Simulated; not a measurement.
# MgB2: response to strain

Aim: deform MgB2 (equal xy, yz and zx engineering shear strains of -2 %) and compute stress, forces and field gradients with LAPW, PAW and all-electron datasets made for the crystal.

Program: an electronic-structure code. Level of theory: DFT PBE, scalar-relativistic. These are calculated values, not measurements.

## 1. Starting point

Symmetry: P6/mmm, No. 191, hexagonal system. The conventional cell has a = 3.085 Å, b = 3.085 Å, c = 3.523 Å, α = 90.00°, β = 90.00°, γ = 120.00°. Mg (site symmetry 6/mmm) has 12 B at 2.51 Å as nearest neighbours. B (site symmetry -6m2) is surrounded by 3 B at 1.78 Å and 6 Mg at 2.51 Å.

As a file:

```cif
data_structure
_symmetry_space_group_name_H-M 'P 1'
_symmetry_Int_Tables_number 1
_cell_length_a 3.0850
_cell_length_b 3.0850
_cell_length_c 3.5230
_cell_angle_alpha 90.000
_cell_angle_beta 90.000
_cell_angle_gamma 120.000
_cell_volume 29.04
loop_
_atom_site_label
_atom_site_type_symbol
_atom_site_fract_x
_atom_site_fract_y
_atom_site_fract_z
_atom_site_occupancy
Mg1 Mg 0.00000 0.00000 0.00000 1
B1 B 0.33333 0.66667 0.50000 1
B2 B 0.66667 0.33333 0.50000 1
```

Atoms are numbered in the order of the input: Mg1, B2, B3.

## 2. The deformed structure

Space group P6/mmm before, P-1 after.

## 3. All-electron LAPW

The input, input.yaml:

```yaml
crystal:
  lattice:
    - [3.0850007055, -0.0308500071, -0.0308500071]
    - [-1.5692172426, 2.6871139852, -0.0112918863]
    - [-0.03523, -0.03523, 3.523]
  atoms:
    - { symbol: Mg, position: [0.0, 0.0, 0.0] }
    - { symbol: B, position: [0.3333333333, 0.6666666667, 0.5] }
    - { symbol: B, position: [0.6666666667, 0.3333333333, 0.5] }
kpoints:
  mp_grid: { grid: [12, 12, 9] }
  band_path:
    path:
      - [0.0, 0.0, 0.0]
      - [0.0, 0.0, 0.5]
      - [-0.5, 0.5, 0.0]
      - [0.0, 0.0, 0.0]
      - [0.0, -0.5, 0.0]
      - [-0.5, 0.0, 0.5]
      - [0.0, 0.0, 0.0]
      - [-0.5, 0.0, 0.0]
      - [0.0, -0.5, 0.5]
    npoints: 5
scf:
  occupations: { method: fermi_dirac, width: 0.05 }
hamiltonian:
  xc: pbe
  pseudopotentials: { kind: all_electron, lapw: { basis_error: 0.0005 } }
output:
  forces: true
  stress: true
  eigenvalues: true
```

Command:

```console
$ dft run input.yaml --threads 1 --pin off --max-ram 6144MiB --backend cpu --events-out ev --progress --plain --runs-dir out
```

The log of the run (excerpt; [...] marks lines left out):

```text
LAPW: plane waves up to 9.319 Å⁻¹, error target 5.0e-4 eV per atom; small_component_spin mean_spin; B in spheres of 0.883 Å, 5 of its electrons in bands, Dirac shells []; Mg in spheres of 1.085 Å, 10 of its electrons in bands, Dirac shells []
[...]
Pseudopotentials: kind: all_electron
Pseudopotential: Mg, LAPW, valence charge 10, Koelling and Harmon's equation, gaussian nucleus
Pseudopotential: B, LAPW, valence charge 5, Koelling and Harmon's equation, gaussian nucleus
Functional definition: PBE
[...]
Crystal: 3 atoms, lattice volume = 29.028 Å³
Basis set: ecut = 330.8599032953917 eV, 395 PW (Γ), exchange–correlation at level 2
Bands: 14, of which v1, the nominal top of the filled ones, is band 10 counted from 1 (9 counted from 0)
Symmetry: 2 space group operations
Space group: P-1 (ITA 2), of the structure as read, at distance tolerance 3.1e-5 Å
k-points: 650 of 1296
[...]
SCF iter   1: F=—  HF=-6805.801650 eV  |F-HF|=—  |Δ(HF+E_count)|=         —  Δρ=8.48e-2  dr2=4.02e0  ethr=2.01e-2  ⟨swp⟩=2.0  Hψ=65868  notcnv=0
[...]
the basis was enlarged: its passes take 241.5 KiB over the memory plan, 1 of 1 planned eigensolver slots
[...]
SCF iter   8: F=-6804.151055 eV  HF=-6804.151055 eV  |F-HF|=1.16e-9  |Δ(HF+E_count)|=   4.91e-8  Δρ=1.67e-6  dr2=1.21e-9  ethr=6.58e-10  ⟨swp⟩=3.0  Hψ=23782  notcnv=0
[...]
NSCF: frozen V_eff on 41 k-points
SCF converged after 8 iterations
Free energy (F): -6804.151055 eV
[...]
E sigma→0 (E₀):  -6804.148676 eV
Entropy (-TS):   -0.004760 eV (-1.587 meV/atom)
Fermi energy:    9.144240 eV
[...]
--- Forces (eV/Å), atoms counted from 1 ---
  atom   1  Mg     0.00000000     0.00000000     0.00000000
  atom   2  B      0.03723735    -0.00089840    -0.00543833
  atom   3  B     -0.03723735     0.00089840     0.00543833
[...]
--- Stress (GPa, compression-positive) ---
       -1.131250       3.989589       1.580669
        3.989589      -1.197575       1.587690
        1.580669       1.587690      -0.431235
  P = ⅓ Tr σ = -0.9200 GPa (-9.200 kbar)
--- Band table (eV; the first three rows and the last of 650) ---
  k-point 0: bands = ["-163.0727", "-163.0594", "-65.9926", "-32.7437", "-32.7435", "-32.7313", "-3.2351", "6.2521", "9.4667", "9.5866", "10.8466", "15.3091", "15.5970", "17.3082"]
[...]
```

It took 71 s on 1 thread of Intel Xeon Platinum 8488C (Sapphire Rapids), shared host; peak memory 1.2 GiB.

Result: pressure -0.92 GPa; no gap; largest force 0.038 eV/Å.

## 4. PAW on the default files

The input, input.yaml:

```yaml
crystal:
  lattice:
    - [3.0850007055, -0.0308500071, -0.0308500071]
    - [-1.5692172426, 2.6871139852, -0.0112918863]
    - [-0.03523, -0.03523, 3.523]
  atoms:
    - { symbol: Mg, position: [0.0, 0.0, 0.0] }
    - { symbol: B, position: [0.3333333333, 0.6666666667, 0.5] }
    - { symbol: B, position: [0.6666666667, 0.3333333333, 0.5] }
kpoints:
  mp_grid: { grid: [12, 12, 9] }
scf:
  occupations: { method: fermi_dirac, width: 0.05 }
hamiltonian:
  xc: pbe
  pseudopotentials: { kind: paw }
output:
  forces: true
  stress: true
  eigenvalues: true
  efg: { contact_densities: true }
  write_density: true
  write_potential: true
  elf: true
  volumetric_format: npy
```

Command:

```console
$ dft run input.yaml --threads 1 --pin off --max-ram 6144MiB --backend cpu --events-out ev --progress --plain --runs-dir out
```

The log of the run (excerpt; [...] marks lines left out):

```text
[...]
Pseudopotentials: kind: paw
Pseudopotential: Mg, paw, valence charge 10, recommended cutoff 420 eV (normal)
Pseudopotential: B, paw, valence charge 3, recommended cutoff 420 eV (normal)
[... 1 set-up line as earlier in the session ...]
[...]
Crystal: 3 atoms, lattice volume = 29.028 Å³
Basis set: ecut = 420 eV, 559 PW (Γ), exchange–correlation on 48×48×48 points (8 copies of the dense FFT grid, shifted against one another)
Bands: 12, of which v1, the nominal top of the filled ones, is band 8 counted from 1 (7 counted from 0)
[... 2 set-up lines as earlier in the session ...]
k-points: 650 of 1296
[...]
SCF iter   1: F=—  HF=-2236.013343 eV  |F-HF|=—  |Δ(HF+E_count)|=         —  Δρ=1.28e-3  dr2=3.27e-4  ethr=1.77e-3  ⟨swp⟩=5.3  Hψ=41833  notcnv=0
[...]
--- Stress (GPa, compression-positive) ---
       -1.074895       3.988346       1.578921
        3.988346      -1.140492       1.586060
        1.578921       1.586060      -0.409414
  P = ⅓ Tr σ = -0.8749 GPa (-8.749 kbar)
--- PAW observables at the nuclei: V_zz in 10²¹ V/m², potentials from the cell's mean, atoms counted from 1 ---
  atom   1  Mg V_zz =    -0.504727   η = 0.0581   by run symmetry: allowed
            electrostatic potential = -1103.248040 V   contact ρ = 7797.334691 e/Å³
  atom   2  B  V_zz =    +1.719012   η = 0.0807   by run symmetry: allowed
            electrostatic potential = -325.871076 V   contact ρ = 486.565454 e/Å³
  atom   3  B  V_zz =    +1.719012   η = 0.0807   by run symmetry: allowed
            electrostatic potential = -325.871076 V   contact ρ = 486.565454 e/Å³
--- Band table (eV; the first three rows and the last of 650) ---
  k-point 0: bands = ["-65.9331", "-32.6811", "-32.6810", "-32.6670", "-3.1878", "6.3020", "9.5177", "9.6378", "10.8971", "15.3590", "15.6466", "17.3495"]
[...]
```

Wall time 13 s (1 thread of Intel Xeon Platinum 8488C (Sapphire Rapids), shared host); peak memory 0.53 GiB.

In short: pressure -0.87 GPa; no gap; largest force 0.038 eV/Å; Vzz Mg1 -0.50 (η = 0.06), B2 1.72 (η = 0.08) (10²¹ V/m²).

Density in a lattice plane of the grid's cell (edges 3.09 and 3.11 Å, at 0.500 of the third edge), which holds B.

Values in e/Å³, 12 rows by 12 columns:
```
0.12 0.17 0.27 0.43 0.65 0.82 0.83 0.65 0.43 0.27 0.17 0.13
0.19 0.27 0.41 0.60 0.75 0.81 0.78 0.61 0.41 0.27 0.19 0.17
0.31 0.43 0.60 0.71 0.57 0.56 0.71 0.60 0.43 0.31 0.26 0.26
0.51 0.66 0.76 0.57 0.33 0.56 0.77 0.65 0.51 0.43 0.41 0.44
0.73 0.83 0.82 0.57 0.56 0.78 0.82 0.71 0.64 0.60 0.61 0.66
0.84 0.85 0.79 0.71 0.77 0.81 0.80 0.81 0.77 0.71 0.79 0.85
0.73 0.66 0.61 0.60 0.64 0.71 0.82 0.78 0.56 0.57 0.82 0.83
0.51 0.44 0.41 0.43 0.51 0.65 0.77 0.56 0.33 0.57 0.76 0.66
0.31 0.26 0.26 0.31 0.43 0.60 0.71 0.56 0.57 0.71 0.60 0.43
0.19 0.17 0.19 0.27 0.41 0.61 0.78 0.81 0.75 0.60 0.41 0.27
0.12 0.13 0.17 0.27 0.43 0.65 0.83 0.82 0.65 0.43 0.27 0.17
0.10 0.13 0.19 0.31 0.51 0.71 0.82 0.71 0.51 0.31 0.19 0.13
```
Columns run along the first of these edges and rows up along the second, over one cell in 12 and 12 even steps from the bottom left corner. Atoms in the plane (fractional): B at (0.33, 0.67), B at (0.67, 0.33).

ELF in the same plane.

Ten even steps from ' ' (0.01) to '@' (0.92):
```
  ....::--++**##%%@@@@@@@@@@@@%%##**==--::..    
....::--==++**##%%%%%%%%%%%%%%##**++==--::......
::::--==++************************++==--::::....
--==++++**++++==--------==++******++====--::::--
++********==--..      ..::==**##****++++========
########++--..        ..==**##%%####**++++++++**
%%%%%%%%++::        ..==**##%%%%%%##********####
@@@@@@%%++::      ..==**%%@@@@@@%%##******##%%%%
@@@@@@%%++--....::==##%%@@@@@@%%##**++++**##%%@@
@@@@@@%%++==--==++%%@@@@@@@@@@%%++==--==++%%@@@@
@@@@%%##**++++**##%%@@@@@@%%##==::....--++%%@@@@
@@%%%%##******##%%@@@@@@%%**==..      ::++%%@@@@
%%####********##%%%%%%##**==..        ::++%%%%%%
##**++++++++**####%%##**==..        ..--++######
++========++++****##**==::..      ..--==********
----::::--====++******++==--------==++++**++++==
::....::::--==++************************++==--::
........::--==++**##%%%%%%%%%%%%%%##**++==--::..
      ..::--==**##%%@@@@@@@@@@@@%%##**++--::....
    ....::==++##%%@@@@@@@@@@@@@@%%##++==::....  
```
Columns run along the first of these edges and rows up along the second, over one cell in 24 and 20 even steps from the bottom left corner. Atoms in the plane (fractional): B at (0.33, 0.67), B at (0.67, 0.33).

Both are smooth fields of the valence electrons: close to the nuclei they are not physical.

Maxima of ELF outside the ion cores: 0.92 on the B–B line, 0.9 Å from B.

## 5. All-electron PAW on datasets made for the crystal

Edit input.yaml of step 4 so:

```diff
@@ -15,3 +15,3 @@
   xc: pbe
-  pseudopotentials: { kind: paw }
+  pseudopotentials: { kind: all_electron, datasets: crystal }
 output:
@@ -21,5 +21 @@
   efg: { contact_densities: true }
-  write_density: true
-  write_potential: true
-  elf: true
-  volumetric_format: npy
```

Command:

```console
$ dft run input.yaml --threads 1 --pin off --max-ram 6144MiB --backend cpu --events-out ev --progress --plain --runs-dir out
```

The log of the run (excerpt; [...] marks lines left out):

```text
[...]
[... 1 set-up line as earlier in the session ...]
Pseudopotential: Mg, paw, valence charge 10, recommended cutoff 320 eV (normal), Koelling and Harmon's equation, gaussian nucleus
Pseudopotential: B, paw, valence charge 3, recommended cutoff 320 eV (normal), Koelling and Harmon's equation, gaussian nucleus
[... 1 set-up line as earlier in the session ...]
[...]
Crystal: 3 atoms, lattice volume = 29.028 Å³
Basis set: ecut = 320 eV, 377 PW (Γ), exchange–correlation on 40×40×48 points (8 copies of the dense FFT grid, shifted against one another)
Bands: 8, of which v1, the nominal top of the filled ones, is band 4 counted from 1 (3 counted from 0)
[... 2 set-up lines as earlier in the session ...]
k-points: 650 of 1296
[...]
  atom   3  B     -0.03715667     0.00095477     0.00543681
[...]
--- Stress (GPa, compression-positive) ---
       -1.131986       3.989152       1.580325
        3.989152      -1.197903       1.587354
        1.580325       1.587354      -0.430482
  P = ⅓ Tr σ = -0.9201 GPa (-9.201 kbar)
  It holds what live shells' own plane waves past their cutoff add
--- PAW observables at the nuclei: V_zz in 10²¹ V/m², potentials from the cell's mean, atoms counted from 1 ---
  atom   1  Mg V_zz =    -0.514163   η = 0.0734   by run symmetry: allowed
            electrostatic potential = -1103.189180 V   contact ρ = 7801.698034 e/Å³
  atom   2  B  V_zz =    +1.751591   η = 0.0794   by run symmetry: allowed
            electrostatic potential = -325.906887 V   contact ρ = 486.585551 e/Å³
  atom   3  B  V_zz =    +1.751591   η = 0.0794   by run symmetry: allowed
            electrostatic potential = -325.906887 V   contact ρ = 486.585551 e/Å³
--- Band table (eV; the first three rows and the last of 650) ---
  k-point 0: bands = ["-3.2351", "6.2520", "9.4665", "9.5865", "10.8466", "15.3091"]
[...]
```

Run time: 28 s. Hardware: 1 thread of Intel Xeon Platinum 8488C (Sapphire Rapids), shared host; peak memory 0.89 GiB.

Result: pressure -0.92 GPa; no gap; largest force 0.038 eV/Å; Vzz Mg1 -0.51 (η = 0.07), B2 1.75 (η = 0.08) (10²¹ V/m²).

## 6. Side by side

Stress (GPa, compression positive):

```csv
method,xx,yy,zz,yz,xz,xy
LAPW,-1.13,-1.20,-0.43,1.59,1.58,3.99
PAW,-1.07,-1.14,-0.41,1.59,1.58,3.99
crystal datasets,-1.13,-1.20,-0.43,1.59,1.58,3.99
```

Forces (eV/Å):

```csv
atom,LAPW x,LAPW y,LAPW z,PAW x,PAW y,PAW z,crystal datasets x,crystal datasets y,crystal datasets z
Mg1,0.000,0.000,0.000,0.000,0.000,0.000,0.000,0.000,0.000
B2,0.037,-0.001,-0.005,0.037,-0.001,-0.005,0.037,-0.001,-0.005
B3,-0.037,0.001,0.005,-0.037,0.001,0.005,-0.037,0.001,0.005
```

```
          method  pressure (GPa)  largest force (eV/Å)  Vzz Mg1 (10²¹ V/m²)  Vzz B2 (10²¹ V/m²)  SCF cycles, all passes
            LAPW           -0.92                 0.038                    –                   –                       8
             PAW           -0.87                 0.038                -0.50                1.72                       6
crystal datasets           -0.92                 0.038                -0.51                1.75                       7
```

## 7. Summary of results

```
                                 quantity                                              value
                                 pressure  LAPW -0.92, PAW -0.87, crystal datasets -0.92 GPa
largest shear or deviatoric stress (LAPW)                                           3.99 GPa
```

**Reading.** The largest part of the stress beyond the pressure is 3.99 GPa in size, in the xy component; the atoms are carried along and not relaxed. No run of the undeformed cell stands beside it, so the pressure holds what the given cell had before the change. PAW: stress within 0.06 GPa of LAPW, forces within 1 meV/Å. Crystal datasets: stress within 0.01 GPa of LAPW, forces within 1 meV/Å.
